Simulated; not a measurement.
# TaRu: a stacking-fault curve, part 2 of 2

The task, for TaRu: slide the crystal rigidly across a (1 1 1) plane.

DFT PBEsol, scalar-relativistic, plane waves, PAW.

## (5) At f = 0.167

File input.yaml:

```yaml
crystal:
  lattice:
    - [-3.1398067965, 3.1398067965, 0.0]
    - [-3.1398067965, 0.0, 3.1398067965]
    - [5.2328020071, 6.8030193861, 6.8030193861]
  atoms:
    - { symbol: Ta, position: [0.6041513883, 0.6041513883, 0.3750166667] }
    - { symbol: Ta, position: [-0.034731945, -0.034731945, 0.20835] }
    - { symbol: Ta, position: [0.2430347217, 0.2430347217, 0.5416833333] }
    - { symbol: Ta, position: [0.5208013883, 0.5208013883, 0.8750166667] }
    - { symbol: Ta, position: [0.881918055, 0.881918055, 0.70835] }
    - { symbol: Ta, position: [0.3263847217, 0.3263847217, 0.0416833333] }
    - { symbol: Ru, position: [0.2847097217, 0.2847097217, 0.2916833333] }
    - { symbol: Ru, position: [0.6458263883, 0.6458263883, 0.1250166667] }
    - { symbol: Ru, position: [-0.076406945, -0.076406945, 0.45835] }
    - { symbol: Ru, position: [0.2013597217, 0.2013597217, 0.7916833333] }
    - { symbol: Ru, position: [0.5624763883, 0.5624763883, 0.6250166667] }
    - { symbol: Ru, position: [-0.159756945, -0.159756945, 0.95835] }
basis:
  ecutwfc: 420
kpoints:
  mp_grid: { grid: [15, 15, 6] }
hamiltonian:
  xc: pbesol
scf:
  occupations: { method: gaussian, width: 0.15 }
output:
  forces: true
  stress: true
  eigenvalues: true
  write_density: true
  write_potential: true
  elf: true
  volumetric_format: npy
```

On the command line:

```console
$ dft run input.yaml --threads 2 --pin off --max-ram 5120MiB --backend cpu --events-out ev --progress --plain --runs-dir out
```

What it wrote, cut to the lines that bear on the results:

```text
Warning: RAYON_NUM_THREADS=2 ignored (pool sized by the plan → 2); use --threads N
[...]
Pseudopotentials: kind: paw
Pseudopotential: Ta, paw, valence charge 13, recommended cutoff 420 eV (normal), Ta.paw
Pseudopotential: Ru, paw, valence charge 16, recommended cutoff 420 eV (normal), Ru.paw
Functional definition: PBEsol
[...]
Crystal: 12 atoms, lattice volume = 185.721 Å³
Basis set: ecut = 420 eV, 3653 PW (Γ), exchange–correlation on 60×60×150 points (8 copies of the dense FFT grid, shifted against one another)
Bands: 105, of which v1, the nominal top of the filled ones, is band 87 counted from 1 (86 counted from 0)
Symmetry: 2 space group operations
Space group: Cm (ITA 8), of the structure as read, at distance tolerance 5.7e-5 Å
k-points: 368 of 1350 (time reversal used)
[...]
SCF converged after 7 iterations
Free energy (F): -93736.882408 eV
[...]
E sigma→0 (E₀):  -93736.820709 eV
Entropy (-TS):   -0.123398 eV (-10.283 meV/atom)
Fermi energy:    21.776299 eV
[...]
--- Forces (eV/Å), atoms counted from 1 ---
  atom   1  Ta    -0.19635479    -0.18341144    -0.18341144
  atom   2  Ta    -1.11734692    -0.54167975    -0.54167975
  atom   3  Ta     0.10049253     0.20164796     0.20164796
  atom   4  Ta    -6.96160407    -0.99321820    -0.99321820
  atom   5  Ta     0.42139650     0.23752643     0.23752643
  atom   6  Ta     7.79042668     2.68857947     2.68857947
  atom   7  Ru     0.33707363     0.42939146     0.42939146
  atom   8  Ru     6.85970048     1.24613144     1.24613144
[...]
--- Stress (GPa, compression-positive) ---
       22.276779       5.170935       5.170935
        5.170936       6.092893      -4.834565
        5.170936      -4.834565       6.092893
  P = ⅓ Tr σ = 11.4875 GPa (114.875 kbar)
--- Band table (eV; the first three rows and the last of 368) ---
[...]
```

It took 4 min on 2 threads of Intel Xeon 6975P-C (Granite Rapids), shared host; peak memory 4.2 GiB.

The maps below are laid out on this run's own conventional cell (a, b, c = 7.691, 4.440, 10.952 Å).

Density in a lattice plane of the grid's cell (edges 7.69 and 10.95 Å, at 0.000 of the third edge), which holds Ta and Ru.

Ten even steps from ' ' (0.09 e/Å³) to '@' (9.88 e/Å³):
```
  ::@@@@::      ....            
    ----    ..====::            
            ..====::    ::==..  
              ....    ..%%@@==  
  ::==::                ++**::  
  ==----      ....              
  ::::..    ++@@++              
            ++@@++    ..::::    
            ....      ----==    
::**++                ::==::    
==@@%%..    ....                
..==::    ::====..              
          ::====..    ----      
            ..      ::@@@@::    
--==..              ..**++..    
====::    ....                ::
::::    ..##@@--                
        ..##%%::    ..--..      
          ....    ..==----      
  ..++**::        ..--==..      
```
Columns run along the first of these edges and rows up along the second, over one cell in 16 and 20 even steps from the bottom left corner. Atoms in the plane (fractional): Ta at (0.40, 0.38), Ta at (0.03, 0.21), Ta at (0.76, 0.54), Ta at (0.48, 0.88), Ta at (0.12, 0.71), Ta at (0.67, 0.04), Ru at (0.72, 0.29), Ru at (0.35, 0.13), Ru at (0.08, 0.46), Ru at (0.80, 0.79), Ru at (0.44, 0.63), Ru at (0.16, 0.96).

ELF in the same plane.

Ten even steps from ' ' (0.05) to '@' (0.75):
```
..##**++##==::==**==----..::::::
::--####----++##==%%::++--::::--
==------==::****++%%::--**%%++::
==::--::::----##**::--++%%--%%--
::@@%%@@..--==----==----%%%%**--
==##  @@::----**==::==::====----
..%%@@++::==@@**%%--==--::::----
--::::--==--%%**@@==::++@@%%..--
------::==::==**----::@@  ##==--
**@@%%----==----====..@@%%@@::--
%%--%%++--::****..--::::--::----
++%%**--::%%++##**::==------==::
------==..%%==##++----##%%--::==
::--..--::--##==::--##++****----
@@%%##..++==----==::++%%@@++--==
----%%::--==**--::==::------..##
@@%%----++%%**##::==::::--==::==
..::====++######--::##@@##----..
::--::--==++++--==++##  @@--::..
..==@@%%++--==++++++@@@@%%    ..
```
Columns run along the first of these edges and rows up along the second, over one cell in 16 and 20 even steps from the bottom left corner. Atoms in the plane (fractional): Ta at (0.40, 0.38), Ta at (0.03, 0.21), Ta at (0.76, 0.54), Ta at (0.48, 0.88), Ta at (0.12, 0.71), Ta at (0.67, 0.04), Ru at (0.72, 0.29), Ru at (0.35, 0.13), Ru at (0.08, 0.46), Ru at (0.80, 0.79), Ru at (0.44, 0.63), Ru at (0.16, 0.96).

Both are smooth fields of the valence electrons: close to the nuclei they are not physical.

Outside the cores ELF peaks at 0.50 between the atoms, 1.5 Å from Ta.

## (6) At f = 0.333

File input.yaml:

```yaml
crystal:
  lattice:
    - [-3.1398067965, 3.1398067965, 0.0]
    - [-3.1398067965, 0.0, 3.1398067965]
    - [4.1866183826, 7.3261111984, 7.3261111984]
  atoms:
    - { symbol: Ta, position: [0.5416736117, 0.5416736117, 0.3750166667] }
    - { symbol: Ta, position: [-0.069443055, -0.069443055, 0.20835] }
    - { symbol: Ta, position: [0.1527902783, 0.1527902783, 0.5416833333] }
    - { symbol: Ta, position: [0.3750236117, 0.3750236117, 0.8750166667] }
    - { symbol: Ta, position: [0.763906945, 0.763906945, 0.70835] }
    - { symbol: Ta, position: [0.3194402783, 0.3194402783, 0.0416833333] }
    - { symbol: Ru, position: [0.2361152783, 0.2361152783, 0.2916833333] }
    - { symbol: Ru, position: [0.6249986117, 0.6249986117, 0.1250166667] }
    - { symbol: Ru, position: [-0.152768055, -0.152768055, 0.45835] }
    - { symbol: Ru, position: [0.0694652783, 0.0694652783, 0.7916833333] }
    - { symbol: Ru, position: [0.4583486117, 0.4583486117, 0.6250166667] }
    - { symbol: Ru, position: [-0.319418055, -0.319418055, 0.95835] }
basis:
  ecutwfc: 420
kpoints:
  mp_grid: { grid: [15, 15, 6] }
hamiltonian:
  xc: pbesol
scf:
  occupations: { method: gaussian, width: 0.15 }
output:
  forces: true
  stress: true
  eigenvalues: true
```

On the command line:

```console
$ dft run input.yaml --threads 2 --pin off --max-ram 5120MiB --backend cpu --events-out ev --progress --plain --runs-dir out
```

What it wrote, cut to the lines that bear on the results:

```text
Warning: RAYON_NUM_THREADS=2 ignored (pool sized by the plan → 2); use --threads N
[...]
[... 4 set-up lines as earlier in the session ...]
[...]
Crystal: 12 atoms, lattice volume = 185.721 Å³
Basis set: ecut = 420 eV, 3649 PW (Γ), exchange–correlation on 60×60×150 points (8 copies of the dense FFT grid, shifted against one another)
Bands: 105, of which v1, the nominal top of the filled ones, is band 87 counted from 1 (86 counted from 0)
[... 2 set-up lines as earlier in the session ...]
k-points: 368 of 1350 (time reversal used)
[...]
SCF converged after 8 iterations
Free energy (F): -93726.300680 eV
[...]
E sigma→0 (E₀):  -93726.222567 eV
Entropy (-TS):   -0.156224 eV (-13.019 meV/atom)
Fermi energy:    21.819371 eV
[...]
--- Forces (eV/Å), atoms counted from 1 ---
  atom   1  Ta    -0.01559444    -0.01586418    -0.01586418
  atom   2  Ta     0.37687253     0.37704645     0.37704645
  atom   3  Ta     0.23439904     0.23444691     0.23444691
  atom   4  Ta   -16.94436837   -16.93805790   -16.93805790
  atom   5  Ta     0.31095107     0.31112212     0.31112212
  atom   6  Ta    17.47254939    17.46797591    17.46797591
  atom   7  Ru     0.33402085     0.33425619     0.33425619
  atom   8  Ru    13.25313707    13.24880332    13.24880332
[...]
--- Stress (GPa, compression-positive) ---
       33.227758      27.119427      27.119427
       27.119427      33.211411      27.109335
       27.119427      27.109335      33.211411
  P = ⅓ Tr σ = 33.2169 GPa (332.169 kbar)
--- Band table (eV; the first three rows and the last of 368) ---
[...]
```

It took 2.6 min on 2 threads of Intel Xeon 6975P-C (Granite Rapids), shared host; peak memory 4.3 GiB.

## (7) Point f = 0.500

File input.yaml:

```yaml
crystal:
  lattice:
    - [-3.1398067965, 3.1398067965, 0.0]
    - [-3.1398067965, 0.0, 3.1398067965]
    - [3.1398067966, 7.8495169914, 7.8495169914]
  atoms:
    - { symbol: Ta, position: [0.4791583333, 0.4791583333, 0.3750166667] }
    - { symbol: Ta, position: [-0.104175, -0.104175, 0.20835] }
    - { symbol: Ta, position: [0.0624916667, 0.0624916667, 0.5416833333] }
    - { symbol: Ta, position: [0.2291583333, 0.2291583333, 0.8750166667] }
    - { symbol: Ta, position: [0.645825, 0.645825, 0.70835] }
    - { symbol: Ta, position: [0.3124916667, 0.3124916667, 0.0416833333] }
    - { symbol: Ru, position: [0.1874916667, 0.1874916667, 0.2916833333] }
    - { symbol: Ru, position: [0.6041583333, 0.6041583333, 0.1250166667] }
    - { symbol: Ru, position: [-0.229175, -0.229175, 0.45835] }
    - { symbol: Ru, position: [-0.0625083333, -0.0625083333, 0.7916833333] }
    - { symbol: Ru, position: [0.3541583333, 0.3541583333, 0.6250166667] }
    - { symbol: Ru, position: [-0.479175, -0.479175, 0.95835] }
basis:
  ecutwfc: 420
kpoints:
  mp_grid: { grid: [15, 15, 6] }
hamiltonian:
  xc: pbesol
scf:
  occupations: { method: gaussian, width: 0.15 }
output:
  forces: true
  stress: true
  eigenvalues: true
```

On the command line:

```console
$ dft run input.yaml --threads 2 --pin off --max-ram 5120MiB --backend cpu --events-out ev --progress --plain --runs-dir out
```

What it wrote, cut to the lines that bear on the results:

```text
Warning: RAYON_NUM_THREADS=2 ignored (pool sized by the plan → 2); use --threads N
[...]
[... 4 set-up lines as earlier in the session ...]
[...]
Crystal: 12 atoms, lattice volume = 185.721 Å³
Basis set: ecut = 420 eV, 3675 PW (Γ), exchange–correlation on 60×60×160 points (8 copies of the dense FFT grid, shifted against one another)
Bands: 105, of which v1, the nominal top of the filled ones, is band 87 counted from 1 (86 counted from 0)
[... 2 set-up lines as earlier in the session ...]
k-points: 368 of 1350 (time reversal used)
[...]
SCF converged after 9 iterations
Free energy (F): -93719.752456 eV
[...]
E sigma→0 (E₀):  -93719.682377 eV
Entropy (-TS):   -0.140157 eV (-11.680 meV/atom)
Fermi energy:    21.845524 eV
[...]
--- Forces (eV/Å), atoms counted from 1 ---
  atom   1  Ta    -0.23977769    -0.32281153    -0.32281153
  atom   2  Ta    -0.27457783    -0.50044069    -0.50044069
  atom   3  Ta     0.12484030     0.30009130     0.30009130
  atom   4  Ta    -0.96958429    -5.89109821    -5.89109821
  atom   5  Ta    -0.12719094    -0.12732016    -0.12732016
  atom   6  Ta    77.58454936     5.02359114     5.02359114
  atom   7  Ru     1.05082739     0.52683365     0.52683365
  atom   8  Ru     0.68282211     5.55677891     5.55677891
[...]
--- Stress (GPa, compression-positive) ---
      110.364055       0.404097       0.404097
        0.404096      14.895840      13.024480
        0.404096      13.024480      14.895840
  P = ⅓ Tr σ = 46.7186 GPa (467.186 kbar)
--- Band table (eV; the first three rows and the last of 368) ---
[...]
```

Run time: 2.8 min. Hardware: 2 threads of Intel Xeon 6975P-C (Granite Rapids), shared host; peak memory 4.2 GiB.

## (8) The scan collected

The scan, with free energies counted from the undisturbed cell:

| f | γ (mJ/m²) | shear traction (GPa) |
| --- | --- | --- |
| 0.000 | 0 | 0.0 |
| 0.167 | 4055 | 76.3 |
| 0.333 | 13984 | 0.1 |
| 0.500 | 20128 | 524.5 |

## (9) Outcome

What follows sums up all 2 parts.

| quantity | value |
| --- | --- |
| highest fault energy sampled | 20128 mJ/m² at f = 0.500 |
| largest shear traction sampled | 524.5 GPa |
| step 3, run with ecutwfc 300 eV, lower_state_search light (against step 2) | +93.6 meV/atom |

**Reading.** Of the points run, the one at f = 0.500 is highest, 20128 mJ/m². Nothing is relaxed, so these energies are upper bounds; letting the layers move apart would lower them. The runs treat Ta without spin-orbit coupling. Where forces pass 15 eV/Å atoms stand far too close, the PAW spheres overlap strongly and those numbers are rough.
